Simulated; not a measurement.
## Molecular dynamics of Mg$_{3}$Al$_{8}$S$_{16}$, charge -2

Input:

```yaml
crystal:
  lattice:
    - [12.63611, 0.0, 0.0]
    - [0.0, 7.2922, 0.0]
    - [0.0, 0.0, 5.98021]
  atoms:
    - { symbol: Mg, position: [0.2658, 0.25, 0.9971] }
    - { symbol: Mg, position: [0.2342, 0.75, 0.4971] }
    - { symbol: Mg, position: [0.7342, 0.75, 0.0029] }
    - { symbol: Al, position: [0.0854, 0.25, 0.4117] }
    - { symbol: Al, position: [0.4146, 0.75, 0.9117] }
    - { symbol: Al, position: [0.5854, 0.25, 0.0883] }
    - { symbol: Al, position: [0.9146, 0.75, 0.5883] }
    - { symbol: Al, position: [0.0, 0.0, 0.0] }
    - { symbol: Al, position: [0.5, 0.0, 0.5] }
    - { symbol: Al, position: [0.5, 0.5, 0.5] }
    - { symbol: Al, position: [0.0, 0.5, 0.0] }
    - { symbol: S, position: [0.1578, 0.0044, 0.2396] }
    - { symbol: S, position: [0.3422, 0.9956, 0.7396] }
    - { symbol: S, position: [0.6578, 0.4956, 0.2604] }
    - { symbol: S, position: [0.8422, 0.5044, 0.7604] }
    - { symbol: S, position: [0.8422, 0.9956, 0.7604] }
    - { symbol: S, position: [0.6578, 0.0044, 0.2604] }
    - { symbol: S, position: [0.3422, 0.5044, 0.7396] }
    - { symbol: S, position: [0.1578, 0.4956, 0.2396] }
    - { symbol: S, position: [0.426, 0.25, 0.2713] }
    - { symbol: S, position: [0.074, 0.75, 0.7713] }
    - { symbol: S, position: [0.926, 0.25, 0.2287] }
    - { symbol: S, position: [0.574, 0.75, 0.7287] }
    - { symbol: S, position: [0.0844, 0.25, 0.7869] }
    - { symbol: S, position: [0.4156, 0.75, 0.2869] }
    - { symbol: S, position: [0.5844, 0.25, 0.7131] }
    - { symbol: S, position: [0.9156, 0.75, 0.2131] }
total_charge: -2
basis:
  ecutwfc: 420.0
kpoints:
  mp_grid: { grid: [1, 1, 2] }
hamiltonian:
  xc: pbe
scf:
  occupations: { method: fermi_dirac, width: 0.05 }
  lower_state_search: "off"
md:
  timestep: 2
  n_steps: 190
  ensemble: nvt_langevin
  temperature: 700.0
  initial_velocities: maxwell_boltzmann
  seed: 228953
  friction: 0.02
```

Launched with:

```bash
$ dft run input.yaml --threads 1 --pin off --max-ram 3072MiB --backend cpu --events-out ev --progress --plain --runs-dir out
```

It starts from an unrelaxed structure (largest force component 1.07 eV/Å).

Output, in part (step lines):

```
md step     0: t =     0.00 fs  T =   674.1 K  F+E_penalty+E_count = -24519.80331056 eV  E_kin = 2.352532 eV  (9 SCF iters)
md step     1: t =     2.00 fs  T =   660.4 K  F+E_penalty+E_count = -24519.80340637 eV  E_kin = 2.304720 eV  (7 SCF iters)
md step     2: t =     4.00 fs  T =   659.3 K  F+E_penalty+E_count = -24519.78477411 eV  E_kin = 2.300910 eV  (7 SCF iters)
md step     3: t =     6.00 fs  T =   710.8 K  F+E_penalty+E_count = -24519.74151886 eV  E_kin = 2.480551 eV  (7 SCF iters)
md step     4: t =     8.00 fs  T =   786.1 K  F+E_penalty+E_count = -24519.66422385 eV  E_kin = 2.743601 eV  (7 SCF iters)
md step     5: t =    10.00 fs  T =   785.8 K  F+E_penalty+E_count = -24519.55287380 eV  E_kin = 2.742458 eV  (5 SCF iters)
md step     6: t =    12.00 fs  T =   734.9 K  F+E_penalty+E_count = -24519.40795253 eV  E_kin = 2.564667 eV  (5 SCF iters)
md step     7: t =    14.00 fs  T =   723.3 K  F+E_penalty+E_count = -24519.23864489 eV  E_kin = 2.524335 eV  (6 SCF iters)
[... lines left out ...]
md step   190: t =   380.00 fs  T =   669.5 K  F+E_penalty+E_count = -24517.31428411 eV  E_kin = 2.336531 eV  (7 SCF iters)
```

The steps, from the saved trajectory:

```tsv
time (fs)	T (K)	potential energy less start (eV)
0.0	674	0.000
12.0	735	0.395
24.0	594	1.432
36.0	453	1.874
48.0	617	1.945
60.0	592	2.186
72.0	709	2.143
84.0	602	2.278
96.0	614	2.224
108.0	634	2.245
120.0	656	2.030
132.0	607	1.726
144.0	810	1.241
156.0	731	1.286
168.0	646	1.610
180.0	836	1.800
192.0	641	2.203
204.0	697	1.696
216.0	738	1.643
228.0	514	2.069
240.0	555	2.202
252.0	655	2.176
264.0	665	2.077
276.0	771	1.616
288.0	721	1.702
300.0	919	1.429
312.0	928	1.916
324.0	709	2.207
336.0	751	2.222
348.0	643	2.444
360.0	631	2.171
372.0	582	2.439
```

The run went to its last step. A run of 0.38 ps of so small a system gives no equilibrium averages. Limits of this set-up: coarse k mesh, charged cell in a uniform background, uncorrected.

Mean squared displacements from the first frame to the last, about the centre of mass: Mg 0.05 Å², Al 0.13 Å², S 0.07 Å².

Last frame:

```xyz
27
Lattice="12.6361 0.0000 0.0000 0.0000 7.2922 0.0000 0.0000 0.0000 5.9802" Properties=species:S:1:pos:R:3
Mg 3.431 1.844 5.869
Mg 2.696 5.616 2.866
Mg 9.207 5.425 0.070
Al 0.951 1.891 2.675
Al 4.957 5.668 5.127
Al 7.788 1.943 0.619
Al 11.424 5.750 3.771
Al -0.186 -0.015 0.547
Al 6.354 0.137 2.911
Al 6.345 3.624 3.166
Al 0.132 3.808 -0.279
S 1.924 0.150 1.511
S 4.234 7.539 4.078
S 8.277 3.737 1.631
S 10.750 3.883 4.588
S 10.756 7.538 4.768
S 8.375 0.076 1.780
S 4.179 3.902 4.073
S 1.856 3.631 1.577
S 5.469 1.931 1.746
S 0.900 5.850 4.504
S 11.665 2.039 1.552
S 6.998 5.653 4.384
S 1.281 2.053 4.782
S 4.825 5.877 1.507
S 7.364 2.049 4.404
S 11.568 5.444 1.458
```

Run time: 14 min on 1 thread of Intel(R) Xeon(R) Platinum 8488C (Sapphire Rapids) (shared host), peak memory 0.83 GiB.
